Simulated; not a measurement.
# GaH− (quartet): one geometry, many settings at distance Ga1–H2 = 4.250 Å

Aim: run GaH− (quartet) at one geometry under a spread of methods and options, and see what each costs and gives.

Program: an electronic-structure code, Gaussian basis. Level of theory: the settings change from run to run. These are calculated values, not measurements.

16 further runs of the same task are left out: 1 for a known fault of the program, 12 that didn't finish, 3 set aside as unsound or not needed. Runs told in other sessions of the task aren't counted.

## Step 1: The system

The geometry derives from a PBE0/def2-TZVPD stationary point (not a proven minimum). One bond is set to the value named and the two fragments are kept rigid. No spin-orbit coupling is included. The filled d shell of Ga may be among the frozen orbitals whatever the setting's name suggests.

2 atoms, charge -1, spin multiplicity 4.

Atoms are counted from 1 here; the program's logs count them from 0.

No contacts short enough for the rule that draws bonds.

## Step 2: CCSD(T) on UHF/def2-SVP

in.yaml reads:

```yaml
crystal:
  periodic: [false, false, false]
  atoms:
    - {symbol: Ga, position_ang: [0.000000, 0.000000, 0.000000]}
    - {symbol: H, position_ang: [0.000000, 0.000000, 4.250000]}
basis:
  gaussian: {orbitals: def2-SVP}
total_charge: -1
magnetization: {spin_polarized: true, initial_magnetization: 3}
correlation: {method: ccsd_t, electrons: all, diis_vectors: 12}
scf: {lower_state_search: off}
```

Started as:

```console
dft run in.yaml --threads 1 --pin off --events-out ev --progress --plain --max-ram 2393MiB
```

Standard output:

```text
Functional definition: HF
  name "HF"
  cite "Fock, Z. Phys. 61, 126 (1930) doi:10.1007/BF01340294"
  parent pbe
  exchange = exact_x
  correlation = 0
these checks for a lower state are left out or cut short: stability, starts, cluster_reference, orbital_swaps, neighbouring_geometries, increment
373 factors; integrals over basis functions are off by at most 6.5e-5 eV
mean field evaluation 1: about -52339.3795 eV, gradient 6.7e0 eV
mean field evaluation 2: about -52339.3811 eV, gradient 6.7e0 eV
mean field evaluation 4: about -52339.8681 eV, gradient 1.3e0 eV
mean field evaluation 8: about -52339.9010 eV, gradient 2.5e-3 eV
mean field -52339.90098837 eV, -1923.4558840635 hartree, gradient 3.2e-6 eV, S^2 3.760542; 0 other end points of the search recorded, 0 dependent functions left out
reference -52339.90098837 eV, -1923.4558840635 hartree; 18, 15 occupied and 19, 22 virtual orbitals, 373 factors
second order -5.89601113 eV of doubles, -0.00000000 eV of singles
cycle   1  -5.37023601 eV  change    5.3e-1 eV  update   8.1e-2
cycle   2  -5.69217939 eV  change   -3.2e-1 eV  update   3.0e-2
cycle   3  -5.72596986 eV  change   -3.4e-2 eV  update   1.2e-2
cycle   4  -5.72228577 eV  change    3.7e-3 eV  update   2.5e-3
cycle   5  -5.72487014 eV  change   -2.6e-3 eV  update   8.4e-4
cycle   6  -5.72486926 eV  change    8.9e-7 eV  update   2.9e-4
cycle   7  -5.72472946 eV  change    1.4e-4 eV  update   1.6e-4
cycle   8  -5.72479207 eV  change   -6.3e-5 eV  update   1.2e-4
cycle   9  -5.72480718 eV  change   -1.5e-5 eV  update   6.4e-5
cycle  10  -5.72478311 eV  change    2.4e-5 eV  update   3.4e-5
perturbative correction -0.21526700 eV, -0.0079109164 hartree
Total energy: -52345.84103849 eV, -1923.6741768789 hartree
Checks for a lower state left out: stability, starts, cluster_reference, orbital_swaps, neighbouring_geometries, increment
```

It took 2.2 s on 1 thread of Arm Neoverse V1, shared host.

From the report: ⟨S²⟩ of the determinant 3.761 (pure quartet: 3.75); correlation -5.9401 eV; T1 0.007; largest double amplitude 0.10.

## Step 3: MRCISD+Q(3,6)/6-31G*

in.yaml reads:

```yaml
crystal:
  periodic: [false, false, false]
  atoms:
    - {symbol: Ga, position_ang: [0.000000, 0.000000, 0.000000]}
    - {symbol: H, position_ang: [0.000000, 0.000000, 4.250000]}
basis:
  gaussian: {orbitals: "6-31G*"}
total_charge: -1
magnetization: {spin_polarized: false, initial_magnetization: 3}
correlation: {method: fic_mrcisd_q, electrons: outside_noble_gas, active_space: {window: {electrons: 3, orbitals: 6}, states: [{multiplicity: 4, weights: [0.5, 1, 0.5, 0.5]}], root: 1}}
```

Launched as before.

Standard output, shortened:

```text
Functional definition: HF
  name "HF"
  cite "Fock, Z. Phys. 61, 126 (1930) doi:10.1007/BF01340294"
  parent pbe
[...]
534 factors; integrals over basis functions are off by at most 1.2e-7 eV
[...]
mean field -52339.23256714 eV, -1923.4313200363 hartree, gradient 6.3e-6 eV, S^2 3.750000; 9 other end points of the search recorded, 0 dependent functions left out
reference -52339.23256714 eV, -1923.4313200363 hartree; 18, 15 occupied and 19, 22 virtual orbitals, 534 factors
state -52339.22996843 eV, -1923.4312245357 hartree
state -52339.16776531 eV, -1923.4289386132 hartree
state -52339.16635440 eV, -1923.4288867632 hartree
state -52335.51898122 eV, -1923.2948482710 hartree
contracted CI cycle   1: correlation 0.00000000 eV, 0.0000000000 hartree, residual 6.12e0 eV
contracted CI cycle   2: correlation -1.30427680 eV, -0.0479312883 hartree, residual 1.22e0 eV
contracted CI cycle   3: correlation -1.36700125 eV, -0.0502363695 hartree, residual 4.00e-1 eV
[...]
contracted CI cycle   5: correlation -1.52222869 eV, -0.0559408727 hartree, residual 8.34e-2 eV
contracted CI cycle   6: correlation -1.52263387 eV, -0.0559557628 hartree, residual 6.55e-2 eV
contracted CI cycle   7: correlation -1.52279443 eV, -0.0559616629 hartree, residual 2.96e-2 eV
contracted CI cycle   8: correlation -1.52282135 eV, -0.0559626525 hartree, residual 1.15e-2 eV
contracted CI cycle   9: correlation -1.52282560 eV, -0.0559628085 hartree, residual 5.86e-3 eV
contracted CI cycle  10: correlation -1.52282758 eV, -0.0559628814 hartree, residual 4.42e-3 eV
contracted CI cycle  11: correlation -1.52282848 eV, -0.0559629146 hartree, residual 2.31e-3 eV
contracted CI cycle  12: correlation -1.52282870 eV, -0.0559629225 hartree, residual 1.10e-3 eV
state -52335.51898122 eV, -1923.2948482710 hartree; corrected -52337.16812392 eV, -1923.3554531474 hartree
WARN: 1 active orbitals are nearly empty or full. The corrections depend on them more than the energy does, and are more stable in an active space without them
Total energy: -52340.62664776 eV, -1923.4825515542 hartree
```

Run time: 4.7 s. Hardware: 1 thread of Arm Neoverse V1, shared host.

From the report: 6 determinants; active occupations (of the averaged states) 1.00, 0.80, 0.60, 0.40, 0.20, 0.00. The report marks this result as in doubt.

## Step 4: MP2 on ROHF/STO-3G

in.yaml reads:

```yaml
crystal:
  periodic: [false, false, false]
  atoms:
    - {symbol: Ga, position_ang: [0.000000, 0.000000, 0.000000]}
    - {symbol: H, position_ang: [0.000000, 0.000000, 4.250000]}
basis:
  gaussian: {orbitals: STO-3G}
total_charge: -1
magnetization: {spin_polarized: false, initial_magnetization: 3}
correlation: {method: mp2, electrons: valence}
```

The command is unchanged.

Standard output, shortened:

```text
Functional definition: HF
  name "HF"
  cite "Fock, Z. Phys. 61, 126 (1930) doi:10.1007/BF01340294"
  parent pbe
[...]
177 factors; integrals over basis functions are off by at most 8.7e-6 eV
[...]
mean field -51735.76356590 eV, -1901.2542432867 hartree, gradient 2.9e-6 eV, S^2 3.750000; 29 other end points of the search recorded, 0 dependent functions left out
unrestricted determinant -51737.92030367 eV, -1901.3335019381 hartree, S^2 4.7500
9 core orbitals not correlated: weight in the atoms' cores, before any rotation towards them, 0.999 or more for the frozen orbitals, at most 0.001 for the correlated occupied ones
reference -51735.76356590 eV, -1901.2542432867 hartree; 9, 6 occupied and 1, 4 virtual orbitals, 177 factors
second order -0.21424732 eV of doubles, -0.00000000 eV of singles
WARN: the method's energy lies above the unrestricted determinant's, so it is not that of the lowest state
Total energy: -51735.97781322 eV, -1901.2621167306 hartree
```

It took 2.1 s on 1 thread of Arm Neoverse V1, shared host.

The report marks this result as in doubt.

## Step 5: CCSD on ROHF/def2-SVP

in.yaml reads:

```yaml
crystal:
  periodic: [false, false, false]
  atoms:
    - {symbol: Ga, position_ang: [0.000000, 0.000000, 0.000000]}
    - {symbol: H, position_ang: [0.000000, 0.000000, 4.250000]}
basis:
  gaussian: {orbitals: def2-SVP, fitting: {mean_field: def2-universal-jkfit}}
total_charge: -1
magnetization: {spin_polarized: false, initial_magnetization: 3}
correlation: {method: ccsd, electrons: outside_noble_gas}
```

Same command.

Standard output, shortened:

```text
Functional definition: HF
  name "HF"
  cite "Fock, Z. Phys. 61, 126 (1930) doi:10.1007/BF01340294"
  parent pbe
[...]
284 factors; integrals over basis functions are off by at most 6.6e-1 eV
[...]
mean field -52339.81873516 eV, -1923.4528613138 hartree, gradient 1.8e-6 eV, S^2 3.750000; 10 other end points of the search recorded, 0 dependent functions left out
[...]
determinant -52339.81873516 eV, -1923.4528613138 hartree, with singles and doubles -52341.25973268 eV, -1923.5058169958 hartree
determinant -52339.77937057 eV, -1923.4514146916 hartree, with singles and doubles -52341.22225753 eV, -1923.5044398095 hartree
determinant -52336.49079749 eV, -1923.3305618601 hartree, with singles and doubles -52338.56119099 eV, -1923.4066474177 hartree
determinant -52339.81873516 eV, -1923.4528613138 hartree, with singles and doubles -52341.25201755 eV, -1923.5055334701 hartree
determinant -52339.77937057 eV, -1923.4514146916 hartree, with singles and doubles -52341.21342827 eV, -1923.5041153402 hartree
determinant -52339.81873516 eV, -1923.4528613138 hartree, with singles and doubles -52341.25199150 eV, -1923.5055325129 hartree
determinant -52339.77937057 eV, -1923.4514146916 hartree, with singles and doubles -52341.21337881 eV, -1923.5041135226 hartree
14 core orbitals not correlated: weight in the atoms' cores, before any rotation towards them, 1.000 or more for the frozen orbitals, at most 0.000 for the correlated occupied ones
reference -52339.81873516 eV, -1923.4528613138 hartree; 4, 1 occupied and 19, 22 virtual orbitals, 284 factors
second order -1.00349388 eV of doubles, -0.04356463 eV of singles
cycle   1  -1.43325610 eV  change    2.4e-7 eV  update   3.3e-6
Total energy: -52341.25199126 eV, -1923.5055325040 hartree
```

Wall time 2 s (1 thread of Arm Neoverse V1, shared host).

From the report: correlation -1.4333 eV; T1 0.019; largest double amplitude 0.10.

## Step 6: CCSDT(Q) on ROHF/cc-pVTZ-DK

in.yaml reads:

```yaml
crystal:
  periodic: [false, false, false]
  atoms:
    - {symbol: Ga, position_ang: [0.000000, 0.000000, 0.000000]}
    - {symbol: H, position_ang: [0.000000, 0.000000, 4.250000]}
basis:
  gaussian: {orbitals: cc-pVTZ-DK}
total_charge: -1
magnetization: {spin_polarized: false, initial_magnetization: 3}
correlation: {method: ccsdt_q, electrons: outside_noble_gas}
accuracy: high
scf: {lower_state_search: off}
output: {forces: true}
```

The command is unchanged.

Standard output, shortened:

```text
Functional definition: HF
  name "HF"
  cite "Fock, Z. Phys. 61, 126 (1930) doi:10.1007/BF01340294"
  parent pbe
[...]
618 factors; integrals over basis functions are off by at most 4.0e-9 eV
[...]
mean field -52862.68289839 eV, -1942.6677649024 hartree, gradient 2.6e-8 eV, S^2 3.750000; 0 other end points of the search recorded, 0 dependent functions left out
14 core orbitals not correlated: weight in the atoms' cores, before any rotation towards them, 1.000 or more for the frozen orbitals, at most 0.000 for the correlated occupied ones
reference -52862.68289839 eV, -1942.6677649024 hartree; 4, 1 occupied and 39, 42 virtual orbitals, 618 factors
second order -1.23608765 eV of doubles, -0.04817151 eV of singles
cycle   1  -1.54203862 eV  change   -2.6e-1 eV  update   5.6e-2
[...]
cycle  33  -1.71263797 eV  change  -3.1e-11 eV  update  2.7e-10
perturbative correction -0.00125212 eV, -0.0000460147 hartree
[...]
Total energy: -52864.39678849 eV, -1942.7307492017 hartree
Relativity: scalar
Atom 0 at     0.000000     0.000000     0.000000 Å, force     0.000000     0.000000     0.017449 eV/Å
Atom 1 at     0.000000     0.000000     4.250000 Å, force    -0.000000    -0.000000    -0.017449 eV/Å
Dipole moment:    -0.000000    -0.000000     0.111554 e Å
Checks for a lower state left out: starts, cluster_reference, orbital_swaps, neighbouring_geometries, increment
```

Run time: 88 s. Hardware: 1 thread of Arm Neoverse V1, shared host; peak memory 1.4 GiB.

From the report: correlation -1.7139 eV; T1 0.020; largest double amplitude 0.09.

## Step 7: The runs in one table

 † marks a result that the program doubts.

```
                                                level         correlated  functions  energy (eV)   time
                              CCSD(T) on UHF/def2-SVP                all         37  -52345.8410  2.2 s
MRCISD+Q(3,6)/6-31G* (excited root 1 of an average) †  outside noble gas         37  -52340.6266  4.7 s
                                 MP2 on ROHF/STO-3G †            valence         19  -51735.9778  2.1 s
                                CCSD on ROHF/def2-SVP  outside noble gas         37  -52341.2520    2 s
                          CCSDT(Q) on ROHF/cc-pVTZ-DK  outside noble gas         57  -52864.3968   88 s
```

## Step 8: Summary of results

| quantity | value |
| --- | --- |
| runs | 5 |
| quickest | CCSD on ROHF/def2-SVP, 2 s |
| slowest | CCSDT(Q) on ROHF/cc-pVTZ-DK, 88 s |

Total energies in different bases, with other cores or another treatment of relativity can't be set against each other. «valence» and «outside noble gas» are the program's key words; the logs give how many orbitals each freezes, and for Ga to Kr the 3d shell needn't follow the word's plain sense. CCSDT(Q) on ROHF/cc-pVTZ-DK took 44 times as long as CCSD on ROHF/def2-SVP; the jobs differ in more than the method.
